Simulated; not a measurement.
**CaHg: antiphase boundaries**

The question, for CaHg: the energy of an antiphase boundary. The parent is relaxed first.

Method: DFT PBE, scalar-relativistic, plane waves, PAW.

## (1) The system as given

The structure is cubic, space group Pm-3m (No. 221). The conventional cell has a = 3.755 Å, b = 3.755 Å, c = 3.755 Å, α = 90.00°, β = 90.00°, γ = 90.00°. Ca (site symmetry m-3m) is surrounded by 8 Hg at 3.25 Å. Hg (site symmetry m-3m) is surrounded by 8 Ca at 3.25 Å.

Coordinates:

```xyz
2
Lattice="3.7547 0.0000 0.0000 0.0000 3.7547 0.0000 0.0000 0.0000 3.7547" Properties=species:S:1:pos:R:3 pbc="T T T"
Ca    0.0000    0.0000    0.0000
Hg    1.8773    1.8773    1.8773
```

The structure comes from the Materials Project (structure only).

## (2) Probe: one point at the start

input.yaml reads:

```yaml
crystal:
  lattice:
    - [3.75465468, 0.0, 0.0]
    - [0.0, 3.75465468, 0.0]
    - [0.0, 0.0, 3.75465468]
  atoms:
    - { symbol: Ca, position: [0.0, 0.0, 0.0] }
    - { symbol: Hg, position: [0.5, 0.5, 0.5] }
basis:
  ecutwfc: 420
kpoints:
  mp_grid: { grid: [6, 6, 6] }
hamiltonian:
  xc: pbe
scf:
  occupations: { method: gaussian, width: 0.1 }
output:
  forces: true
  stress: true
  eigenvalues: true
```

Launch:

```
> dft run input.yaml --threads 2 --pin off --max-ram 5120MiB --backend cpu --events-out ev --progress --plain --runs-dir out
```

Output, cut to the lines that bear on the results:

```text
Warning: RAYON_NUM_THREADS=2 ignored (pool sized by the plan → 2); use --threads N
[...]
Pseudopotentials: kind: paw
Pseudopotential: Ca, paw, valence charge 10, recommended cutoff 420 eV (normal), Ca.paw
Pseudopotential: Hg, paw, valence charge 20, recommended cutoff 420 eV (normal), Hg.paw
Functional definition: PBE
[...]
Crystal: 2 atoms, lattice volume = 52.931 Å³
Basis set: ecut = 420 eV, 1021 PW (Γ), exchange–correlation on 54×54×54 points (8 copies of the dense FFT grid, shifted against one another)
Bands: 19, of which v1, the nominal top of the filled ones, is band 15 counted from 1 (14 counted from 0)
Symmetry: 48 space group operations
Space group: Pm-3m (ITA 221), of the structure as read, at distance tolerance 3.8e-5 Å
k-points: 20 of 216
[...]
SCF iter   1: F=—  HF=-15631.405439 eV  |F-HF|=—  |Δ(HF+E_count)|=         —  Δρ=5.79e-4  dr2=1.27e-4  ethr=1.77e-3  ⟨swp⟩=6.0  Hψ=1862  notcnv=0
[...]
SCF iter   6: F=-15631.406264 eV  HF=-15631.406264 eV  |F-HF|=6.58e-10  |Δ(HF+E_count)|=   3.57e-9  Δρ=1.52e-6  dr2=1.79e-9  ethr=2.88e-10  ⟨swp⟩=3.1  Hψ=1487  notcnv=0
[...]
SCF converged after 6 iterations
Free energy (F): -15631.406264 eV
[...]
E sigma→0 (E₀):  -15631.398971 eV
Entropy (-TS):   -0.014586 eV (-7.293 meV/atom)
Fermi energy:    11.078110 eV
[...]
--- Forces (eV/Å), atoms counted from 1 ---
  atom   1  Ca    -0.00000000     0.00000000     0.00000000
  atom   2  Hg     0.00000000    -0.00000000     0.00000000
[...]
--- Stress (GPa, compression-positive) ---
        1.804010       0.000000       0.000000
       -0.000000       1.804010       0.000000
       -0.000000       0.000000       1.804010
  P = ⅓ Tr σ = 1.8040 GPa (18.040 kbar)
--- Band table (eV; the first three rows and the last of 20) ---
  k-point 0: bands = ["-104.2281", "-52.6427", "-52.6427", "-52.6427", "-30.2875", "-11.2578", "-11.2578", "-11.2578", "3.5726", "3.5726", "3.7416", "4.0641", "4.0641", "4.0641", "12.8340", "12.8340", "15.4811", "15.4811", "15.4811"]
[...]
```

Run time: 0.78 s. Hardware: 2 threads of Arm Neoverse V1, shared host; peak memory 0.29 GiB.

Read-out: pressure 1.8 GPa, largest force 0.00 eV/Å, gap on this mesh none (metal). The gap decides the next run's mesh: 12×12×12 points.

## (3) Relaxing cell and atoms

input.yaml, as its differences from that of step 2:

```diff
@@ -11,3 +11,3 @@
 kpoints:
-  mp_grid: { grid: [6, 6, 6] }
+  mp_grid: { grid: [12, 12, 12] }
 hamiltonian:
@@ -20 +20,6 @@
   eigenvalues: true
+relax:
+  adjacent_minimum: "off"
+  f_tol: 0.005
+  max_steps: 80
+  cell: { stress_tol: 0.05 }
```

Launch:

```
> dft run input.yaml --threads 2 --pin off --max-ram 5120MiB --backend cpu --events-out ev --progress --plain --runs-dir out
```

Output:

```text
Warning: RAYON_NUM_THREADS=2 ignored (pool sized by the plan → 2); use --threads N
Engine: dft, aarch64-unknown-linux-gnu
[... 4 set-up lines as earlier in the session ...]
  parameter kappa = 0.804
  parameter beta = 0.06672455060314922
  exchange = pbe_x(kappa = kappa, mu = beta*pi^2/3)
  correlation = pbe_c(beta = beta)
Crystal: 2 atoms, lattice volume = 52.931 Å³
Basis set: ecut = 420 eV, 1021 PW (Γ), exchange–correlation on 54×54×54 points (8 copies of the dense FFT grid, shifted against one another)
Bands: 19, of which v1, the nominal top of the filled ones, is band 15 counted from 1 (14 counted from 0)
[... 2 set-up lines as earlier in the session ...]
k-points: 84 of 1728
Non-local potential: Ca, projectors of the file, l = 0: 3, l = 1: 2, l = 2: 2
Non-local potential: Hg, projectors of the file, l = 0: 3, l = 1: 2, l = 2: 2, l = 3: 1
PAW form: soft (Blöchl's): semilocal exchange-correlation on the pseudo side does not see the compensation charge
PAW one-centre angular grid: Ca, 110 points (default); XC on 64 Gauss nodes
PAW one-centre angular grid: Hg, 590 points (default); XC on 64 Gauss nodes
Initial density: superposition of atomic densities (neutral atoms: chi_scale 0, normalization atom), corrected by the library's trained network
Initial wavefunctions: pseudopotential atomic-orbital guess
Functional: x = pbe(κ = 0.804, μ = 0.2195149727645171), c = pbe(β = 0.06672455060314922)
SCF iter   1: F=—  HF=-15631.427897 eV  |F-HF|=—  |Δ(HF+E_count)|=         —  Δρ=1.05e-3  dr2=7.97e-4  ethr=1.77e-3  ⟨swp⟩=5.9  Hψ=7920  notcnv=0
preconditioner: auto → Kerker (q_TF=auto, 2.482 Å⁻¹)  [metal: Δε(μ)=0.017 eV  Ē_g=13.370 eV  σ=0.100 eV  W_gap=0.10  n_scr=18 (ndim 8)  ℏωp=22.8 eV  f_vac=0.000  D(μ)=1.38/eV (n_scr^D=6)]
SCF iter   2: F=—  HF=-15631.428650 eV  |F-HF|=—  |Δ(HF+E_count)|=   7.54e-4  Δρ=7.48e-4  dr2=3.77e-4  ethr=2.66e-6  ⟨swp⟩=2.7  Hψ=3334  notcnv=0
SCF iter   3: F=—  HF=-15631.428690 eV  |F-HF|=—  |Δ(HF+E_count)|=   3.98e-5  Δρ=4.16e-4  dr2=1.08e-4  ethr=1.26e-6  ⟨swp⟩=2.0  Hψ=2210  notcnv=0
SCF iter   4: F=—  HF=-15631.428675 eV  |F-HF|=—  |Δ(HF+E_count)|=   1.52e-5  Δρ=2.02e-4  dr2=3.17e-5  ethr=3.60e-7  ⟨swp⟩=2.2  Hψ=2528  notcnv=0
SCF iter   5: F=—  HF=-15631.428672 eV  |F-HF|=—  |Δ(HF+E_count)|=   3.03e-6  Δρ=5.43e-5  dr2=2.95e-6  ethr=1.06e-7  ⟨swp⟩=2.4  Hψ=2123  notcnv=0
SCF iter   6: F=—  HF=-15631.428671 eV  |F-HF|=—  |Δ(HF+E_count)|=   7.23e-7  Δρ=1.17e-5  dr2=1.92e-7  ethr=9.84e-9  ⟨swp⟩=2.0  Hψ=2173  notcnv=0
SCF iter   7: F=-15631.428671 eV  HF=-15631.428671 eV  |F-HF|=3.43e-8  |Δ(HF+E_count)|=   4.69e-8  Δρ=6.24e-6  dr2=4.03e-8  ethr=3.33e-10  ⟨swp⟩=4.9  Hψ=5802  notcnv=0
the search or the solves at the SCF's close seem to have found levels that the self-consistency loop had missed (the run counts 2). By its estimate they hold under 1e-12 electrons; where the run keeps them, the occupations were computed again with them
SCF 1 converged in 7 iterations: F = -15631.428671 eV  dr2 = 4.03e-8
relax step   1: F+E_penalty+E_count = -15631.42867109 eV  Δ(F+E_penalty+E_count) = +0.000e0 eV  max|allowed force component| = 2.100e-29 eV/Å  Δτ_max = 0.0000 Å  P = +1.383 GPa  Ω = 52.931 Å³  (7 SCF iters, dr2 threshold 1.00e-7 eV, accepted)
Crystal: 2 atoms, lattice volume = 54.656 Å³
Basis set: ecut = 420 eV, 1045 PW (Γ), exchange–correlation on 54×54×54 points (8 copies of the dense FFT grid, shifted against one another)
Initial density: handed on by an earlier stage of this run
Initial wavefunctions: those handed on with the density
iter 1 solved again at ethr=3.09e-5 eV; its pass at ethr=3.10e-3 eV (dr2=9.26e-3 eV) is discarded
SCF iter   1: F=—  HF=-15631.439952 eV  |F-HF|=—  |Δ(HF+E_count)|=         —  Δρ=2.82e-3  dr2=1.01e-2  ethr=3.09e-5  ⟨swp⟩=1.1  Hψ=8546  notcnv=0
preconditioner: auto → Kerker (q_TF=auto, 2.469 Å⁻¹)  [metal: Δε(μ)=0.032 eV  Ē_g=8.449 eV  σ=0.100 eV  W_gap=0.18  n_scr=18 (ndim 8)  ℏωp=18.8 eV  f_vac=0.000  D(μ)=1.38/eV (n_scr^D=6)]
SCF iter   2: F=—  HF=-15631.437484 eV  |F-HF|=—  |Δ(HF+E_count)|=   2.47e-3  Δρ=1.42e-3  dr2=3.01e-3  ethr=3.09e-5  ⟨swp⟩=2.3  Hψ=2159  notcnv=0
SCF iter   3: F=—  HF=-15631.436449 eV  |F-HF|=—  |Δ(HF+E_count)|=   1.04e-3  Δρ=5.03e-4  dr2=2.78e-4  ethr=1.00e-5  ⟨swp⟩=2.1  Hψ=2133  notcnv=0
SCF iter   4: F=—  HF=-15631.436350 eV  |F-HF|=—  |Δ(HF+E_count)|=   9.84e-5  Δρ=1.10e-4  dr2=9.27e-6  ethr=9.26e-7  ⟨swp⟩=2.4  Hψ=2097  notcnv=0
SCF iter   5: F=—  HF=-15631.436345 eV  |F-HF|=—  |Δ(HF+E_count)|=   5.81e-6  Δρ=3.41e-5  dr2=6.33e-7  ethr=3.09e-8  ⟨swp⟩=2.6  Hψ=2369  notcnv=0
SCF iter   6: F=-15631.436345 eV  HF=-15631.436345 eV  |F-HF|=1.15e-8  |Δ(HF+E_count)|=   8.85e-8  Δρ=6.90e-6  dr2=2.50e-8  ethr=6.67e-10  ⟨swp⟩=5.2  Hψ=6481  notcnv=0
SCF 2 converged in 6 iterations: F = -15631.436345 eV  dr2 = 2.50e-8
relax step   2: F+E_penalty+E_count = -15631.43634465 eV  Δ(F+E_penalty+E_count) = -7.674e-3 eV  max|allowed force component| = 1.768e-29 eV/Å  Δτ_max = 0.0000 Å  P = +0.136 GPa  Ω = 54.656 Å³  energy of the carried Pulay correction = -3.012e-4 eV  (6 SCF iters, dr2 threshold 2.00e-7 eV, accepted)
Crystal: 2 atoms, lattice volume = 54.851 Å³
iter 1 solved again at ethr=2.81e-7 eV; its pass at ethr=3.10e-3 eV (dr2=8.43e-5 eV) is discarded
SCF iter   1: F=—  HF=-15631.436452 eV  |F-HF|=—  |Δ(HF+E_count)|=         —  Δρ=3.07e-4  dr2=1.21e-4  ethr=2.81e-7  ⟨swp⟩=2.3  Hψ=8331  notcnv=0
preconditioner: auto → Kerker (q_TF=auto, 2.467 Å⁻¹)  [metal: Δε(μ)=0.035 eV  Ē_g=8.323 eV  σ=0.100 eV  W_gap=0.19  n_scr=18 (ndim 8)  ℏωp=18.8 eV  f_vac=0.000  D(μ)=1.39/eV (n_scr^D=6)]
SCF iter   2: F=—  HF=-15631.436427 eV  |F-HF|=—  |Δ(HF+E_count)|=   2.56e-5  Δρ=1.52e-4  dr2=3.51e-5  ethr=2.81e-7  ⟨swp⟩=2.0  Hψ=2138  notcnv=0
SCF iter   3: F=—  HF=-15631.436400 eV  |F-HF|=—  |Δ(HF+E_count)|=   2.68e-5  Δρ=5.45e-5  dr2=3.54e-6  ethr=1.17e-7  ⟨swp⟩=2.1  Hψ=2135  notcnv=0
SCF iter   4: F=—  HF=-15631.436398 eV  |F-HF|=—  |Δ(HF+E_count)|=   1.31e-6  Δρ=1.27e-5  dr2=1.21e-7  ethr=1.18e-8  ⟨swp⟩=2.3  Hψ=2024  notcnv=0
SCF iter   5: F=-15631.436398 eV  HF=-15631.436398 eV  |F-HF|=1.82e-9  |Δ(HF+E_count)|=   1.45e-8  Δρ=4.20e-6  dr2=9.51e-9  ethr=1.54e-10  ⟨swp⟩=4.1  Hψ=5060  notcnv=0
SCF 3 converged in 5 iterations: F = -15631.436398 eV  dr2 = 9.51e-9
relax step   3: F+E_penalty+E_count = -15631.43639846 eV  Δ(F+E_penalty+E_count) = -5.382e-5 eV  max|allowed force component| = 2.866e-29 eV/Å  Δτ_max = 0.0000 Å  P = +0.008 GPa  Ω = 54.851 Å³  energy of the carried Pulay correction = -3.346e-4 eV  (5 SCF iters, dr2 threshold 4.61e-8 eV, accepted)
Initial wavefunctions: pseudopotential atomic-orbital guess (no wavefunctions were taken with the density)
iter 1 solved again at ethr=1.74e-7 eV; its pass at ethr=3.10e-3 eV (dr2=5.23e-5 eV) is discarded
SCF iter   1: F=—  HF=-15631.436328 eV  |F-HF|=—  |Δ(HF+E_count)|=         —  Δρ=2.85e-4  dr2=1.29e-6  ethr=1.74e-7  ⟨swp⟩=3.0  Hψ=12057  notcnv=0
preconditioner: auto → Kerker (q_TF=auto, 2.467 Å⁻¹)  [metal: Δε(μ)=0.034 eV  Ē_g=8.309 eV  σ=0.100 eV  W_gap=0.19  n_scr=18 (ndim 8)  ℏωp=18.8 eV  f_vac=0.000  D(μ)=1.39/eV (n_scr^D=6)]
SCF iter   2: F=—  HF=-15631.436622 eV  |F-HF|=—  |Δ(HF+E_count)|=   2.94e-4  Δρ=1.44e-4  dr2=3.28e-7  ethr=4.28e-9  ⟨swp⟩=1.9  Hψ=1809  notcnv=0
SCF iter   3: F=—  HF=-15631.436718 eV  |F-HF|=—  |Δ(HF+E_count)|=   9.64e-5  Δρ=5.15e-6  dr2=1.95e-9  ethr=1.09e-9  ⟨swp⟩=2.1  Hψ=1841  notcnv=0
SCF iter   4: F=—  HF=-15631.436719 eV  |F-HF|=—  |Δ(HF+E_count)|=   7.96e-8  Δρ=1.07e-6  dr2=3.16e-10  ethr=6.50e-12  ⟨swp⟩=2.1  Hψ=2654  notcnv=0
SCF iter   5: F=—  HF=-15631.436719 eV  |F-HF|=—  |Δ(HF+E_count)|=   2.37e-9  Δρ=2.36e-7  dr2=4.06e-11  ethr=1.05e-12  ⟨swp⟩=3.0  Hψ=2880  notcnv=0
SCF iter   6: F=-15631.436719 eV  HF=-15631.436719 eV  |F-HF|=7.28e-12  |Δ(HF+E_count)|=  1.09e-11  Δρ=6.76e-8  dr2=2.20e-12  ethr=1.00e-12  ⟨swp⟩=5.4  Hψ=6530  notcnv=0
SCF 4 converged in 6 iterations: F = -15631.436719 eV  dr2 = 2.20e-12
relax step   4: F+E_penalty+E_count = -15631.43671850 eV  Δ(F+E_penalty+E_count) = -3.200e-4 eV  max|allowed force component| = 7.889e-30 eV/Å  Δτ_max = 0.0000 Å  P = +0.006 GPa  Ω = 54.851 Å³  stress off target by 5.58e-3 GPa  SCF on the basis re-selected at this cell (its energy is not comparable with the rows above)  (6 SCF iters)
basis re-selected at this cell: Δ(F+E_penalty+E_count) = -3.200e-4 eV, ΔP = -0.003 GPa vs the last step (what re-selecting the basis moved, of the pressure what is left beyond the Pulay correction that the steps carried, after the strain that the cell walked since its last selection, with what the two solves' SCF thresholds leave and, on support functions, any second-order correction that the steps lacked; it is no measure of the basis error at this ecutwfc). This SCF's stress stands 5.58e-3 GPa from its target on what of the cell is left free (relax.cell.stress_tol is 5.00e-2 GPa) and its largest allowed force component is 7.89e-30 eV/Å (relax.f_tol is 5.00e-3 eV/Å): within both
SCF converged after 6 iterations
Free energy (F): -15631.436719 eV
Harris-Foulkes:  -15631.436719 eV  (|F-HF|=7.28e-12)
Internal energy: -15631.429778 eV  (E = F + TS)
E sigma→0 (E₀):  -15631.433248 eV
Entropy (-TS):   -0.006940 eV (-3.470 meV/atom)
Fermi energy:    10.625142 eV
--- Per-component energies (eV) ---
  E_band       = -595.211816
  E_kinetic    = 881.642147
  E_local      = -3709.917209  (includes V_loc(G=0)·N_el)
  E_nonlocal   = 133.792999
  E_hartree    = 1519.448455
  E_xc         = -358.518963
  E_vxc        = -434.611319  (∫ρ·V_xc dr)
  E_paw        = -10801.780582  (= ΣΔE_a)
  E_vpaw       = -505.016278  (= ΣTr[D̂ρ^β])
  E_aug_tail   = 0.000908  (compensation charges beyond the density's cutoff)
  E_ewald      = -3296.097533
  E_smearing   = -0.006940  (= −TS)
  E_closure    = 0.000000  (closes the sum)
  Σ components = -15631.436719   (vs F -15631.436719, Δ=0.00e0)
--- Forces (eV/Å), atoms counted from 1 ---
  atom   1  Ca    -0.00000000     0.00000000    -0.00000000
  atom   2  Hg    -0.00000000    -0.00000000     0.00000000
  max |Σ_I F_I| component: 1.79e-29 eV/Å
--- Stress (GPa, compression-positive) ---
        0.005575       0.000000       0.000000
        0.000000       0.005575       0.000000
        0.000000       0.000000       0.005575
  P = ⅓ Tr σ = 0.0056 GPa (0.056 kbar)
--- Band table (eV; the first three rows and the last of 84) ---
  k-point 0: bands = ["-104.6603", "-53.0742", "-53.0742", "-53.0742", "-30.8956", "-11.8624", "-11.8624", "-11.8624", "3.1870", "3.1870", "3.4166", "3.6334", "3.6334", "3.6334", "12.3152", "12.3152", "14.8571", "14.8571", "14.8571"]
  k-point 1: bands = ["-104.6603", "-53.0743", "-53.0742", "-53.0742", "-30.8951", "-11.8701", "-11.8618", "-11.8618", "3.1924", "3.2103", "3.5000", "3.6249", "3.6249", "3.6357", "12.1658", "12.3127", "14.2874", "14.2874", "14.5279"]
  k-point 2: bands = ["-104.6603", "-53.0746", "-53.0742", "-53.0742", "-30.8937", "-11.8911", "-11.8604", "-11.8604", "3.2073", "3.2629", "3.6019", "3.6019", "3.6418", "3.7598", "11.5453", "12.3056", "13.7819", "13.7819", "14.1891"]
  k-point 83: bands = ["-104.6602", "-53.0756", "-53.0756", "-53.0756", "-30.8746", "-11.9466", "-11.9466", "-11.9466", "3.3111", "3.3111", "3.3111", "3.9213", "3.9213", "8.7364", "9.9532", "9.9532", "9.9532", "15.4692", "15.4692"]
--- Relaxed structure (3 steps of the walk, 3 accepted, 1 SCFs on fresh bases) ---
  F+E_penalty+E_count = -15631.43671850 eV   max|allowed force component| = 7.889e-30 eV/Å   (the final SCF, on the basis selected at the relaxed cell)
  cell:  # Å, volume = 54.8505 Å³
    - [3.7995047368750963, -6.2592723192585165e-34, 1.925929944387236e-34]
    - [-6.2592723192585165e-34, 3.7995047368750963, 0.0]
    - [1.925929944387236e-34, 0.0, 3.7995047368750963]
  atoms:
    - { symbol: Ca, position: [-6.434446986835036e-86, 2.538007269060337e-36, 3.205903918841294e-36] }
    - { symbol: Hg, position: [0.5000000000000001, 0.5000000000000001, 0.5000000000000001] }
```

It took 10 s on 2 threads of Arm Neoverse V1, shared host; peak memory 0.38 GiB.

Step by step:

```csv
step,energy from step 1 (eV/cell),largest force component (eV/Å),pressure (GPa),volume (Å³)
1,0.0000,0.0000,1.38,52.93
2,-0.0077,0.0000,0.14,54.66
3,-0.0077,0.0000,0.01,54.85
4,-0.0080,0.0000,0.01,54.85
```

Step 1 is the start. Step 4 repeats the geometry before it on a plane-wave basis chosen anew for that cell, so its energy need not be comparable with the rows above.

|  | before | after | change |
| --- | --- | --- | --- |
| a (Å) | 3.755 | 3.800 | +1.2 % |
| b (Å) | 3.755 | 3.800 | +1.2 % |
| c (Å) | 3.755 | 3.800 | +1.2 % |
| volume (Å³/atom) | 26.47 | 27.43 | +3.6 % |
| shortest distance (Å) | 3.252 | 3.290 | +1.2 % |
| space group (0.01 Å) | Pm-3m | Pm-3m | same |

Forces and stress were held to the start's 48 operations: a distortion of lower symmetry was not tested.

## (4) Changed: dispersion d3bjatm, n_extra_bands 8

input.yaml, as its differences from that of step 3:

```diff
@@ -14,8 +14,10 @@
   xc: pbe
+  dispersion: d3bjatm
 scf:
   occupations: { method: gaussian, width: 0.1 }
+  n_extra_bands: 8
 output:
   forces: true
+  eigenvalues: true
   stress: true
-  eigenvalues: true
 relax:
```

Launch:

```
> dft run input.yaml --threads 2 --pin off --max-ram 5120MiB --backend cpu --events-out ev --progress --plain --runs-dir out
```

Output, cut to the lines that bear on the results:

```text
Warning: RAYON_NUM_THREADS=2 ignored (pool sized by the plan → 2); use --threads N
scf.n_extra_bands = 8 over 15 filled bands (N_el = 30.0): the run solves 23 bands
[...]
[... 4 set-up lines as earlier in the session ...]
[...]
Crystal: 2 atoms, lattice volume = 52.931 Å³
Basis set: ecut = 420 eV, 1021 PW (Γ), exchange–correlation on 54×54×54 points (8 copies of the dense FFT grid, shifted against one another)
Bands: 23, of which v1, the nominal top of the filled ones, is band 15 counted from 1 (14 counted from 0)
[... 2 set-up lines as earlier in the session ...]
k-points: 84 of 1728
[...]
  atom   1  Ca    -0.00000000     0.00000000    -0.00000000
  atom   2  Hg     0.00000000    -0.00000000     0.00000000
[...]
--- Stress (GPa, compression-positive) ---
        0.002440      -0.000000      -0.000000
       -0.000000       0.002440       0.000000
       -0.000000       0.000000       0.002440
  P = ⅓ Tr σ = 0.0024 GPa (0.024 kbar)
--- Band table (eV; the first three rows and the last of 84) ---
[... band rows left out ...]
[...]
--- Relaxed structure (3 steps of the walk, 3 accepted, 1 SCFs on fresh bases) ---
  F+E_penalty+E_count = -15632.13227502 eV   max|allowed force component| = 5.285e-29 eV/Å   (the final SCF, on the basis selected at the relaxed cell)
  cell:  # Å, volume = 52.1113 Å³
    - [3.7351718450615046, 1.2438297557500897e-34, -6.419766481290786e-35]
    - [1.2438297557500897e-34, 3.7351718450615046, 0.0]
    - [-6.419766481290786e-35, 0.0, 3.7351718450615046]
  atoms:
    - { symbol: Ca, position: [1.389225031487203e-35, -1.2690036345865395e-36, -1.6029519594012087e-36] }
    - { symbol: Hg, position: [0.49999999999999994, 0.49999999999999994, 0.49999999999999994] }
```

It took 11 s on 2 threads of Arm Neoverse V1, shared host; peak memory 0.39 GiB.

```csv
run,ending,energy change,pressure (GPa),gap (eV),force (eV/Å),cycles,time
step 3,converged,0,0.0,0.00,0.00,-,10 s
variant,converged,-347.8 meV/atom (offset of the dispersion model),0.0,0.00,0.00,-,11 s
```

Changing the dispersion term and band count moves the energy by -347.8 meV/atom, and the final volume goes from 54.85 to 52.11 Å³. The dispersion term adds attraction between atoms.

## (5) The bulk in the plane's own cell

To let mesh errors cancel, the bulk is computed in a cell built on the (110) plane.

input.yaml reads:

```yaml
crystal:
  lattice:
    - [3.7995047369, 0.0, 0.0]
    - [0.0, 5.3733111292, 0.0]
    - [0.0, 0.0, 5.3733111292]
  atoms:
    - { symbol: Ca, position: [0.0, 0.0, 0.0] }
    - { symbol: Ca, position: [0.0, 0.5, 0.5] }
    - { symbol: Hg, position: [0.5, 0.5, 0.0] }
    - { symbol: Hg, position: [0.5, 1.0, 0.5] }
basis:
  ecutwfc: 420
kpoints:
  mp_grid: { grid: [10, 6, 6] }
hamiltonian:
  xc: pbe
scf:
  occupations: { method: gaussian, width: 0.1 }
output:
  forces: true
  stress: true
  eigenvalues: true
```

Launch:

```
> dft run input.yaml --threads 2 --pin off --max-ram 5120MiB --backend cpu --events-out ev --progress --plain --runs-dir out
```

Output, cut to the lines that bear on the results:

```text
Warning: RAYON_NUM_THREADS=2 ignored (pool sized by the plan → 2); use --threads N
[...]
[... 4 set-up lines as earlier in the session ...]
[...]
Crystal: 4 atoms, lattice volume = 109.701 Å³
Basis set: ecut = 420 eV, 2101 PW (Γ), exchange–correlation on 54×72×72 points (8 copies of the dense FFT grid, shifted against one another)
Bands: 36, of which v1, the nominal top of the filled ones, is band 30 counted from 1 (29 counted from 0)
Symmetry: 32 space group operations
Space group: Pm-3m (ITA 221), of the structure as read, at distance tolerance 4.8e-5 Å
k-points: 60 of 360
[...]
SCF iter   1: F=—  HF=-31262.882903 eV  |F-HF|=—  |Δ(HF+E_count)|=         —  Δρ=1.14e-3  dr2=2.76e-3  ethr=1.77e-3  ⟨swp⟩=8.3  Hψ=9207  notcnv=0
[...]
SCF iter   6: F=-31262.883927 eV  HF=-31262.883927 eV  |F-HF|=1.90e-9  |Δ(HF+E_count)|=   1.87e-7  Δρ=8.28e-6  dr2=8.40e-8  ethr=1.67e-10  ⟨swp⟩=8.5  Hψ=9732  notcnv=0
[...]
SCF converged after 6 iterations
Free energy (F): -31262.883927 eV
[...]
E sigma→0 (E₀):  -31262.879276 eV
Entropy (-TS):   -0.009301 eV (-2.325 meV/atom)
Fermi energy:    10.576017 eV
[...]
--- Forces (eV/Å), atoms counted from 1 ---
  atom   1  Ca     0.00000000    -0.00000000    -0.00000000
  atom   2  Ca     0.00000000     0.00000000     0.00000000
  atom   3  Hg     0.00000000    -0.00000000     0.00000000
  atom   4  Hg     0.00000000     0.00000000     0.00000000
[...]
--- Stress (GPa, compression-positive) ---
        0.530521      -0.000000      -0.000000
       -0.000000      -0.239815       0.000000
       -0.000000       0.000000      -0.239815
  P = ⅓ Tr σ = 0.0170 GPa (0.170 kbar)
--- Band table (eV; the first three rows and the last of 60) ---
[...]
```

It took 5.4 s on 2 threads of Arm Neoverse V1, shared host; peak memory 0.46 GiB.

## (6) The (110) antiphase boundary, species swapped

The upper half of the cell takes the other sublattice, which makes two boundaries. Atoms and height relax; energies count from the bulk on a matched mesh, -7815.7198 eV an atom.

The cell holds 4 Ca, 4 Hg: a = 3.800 Å, b = 5.373 Å, c = 10.747 Å, α = 90.00°, β = 90.00°, γ = 90.00°.

[end of part 1 of 2]
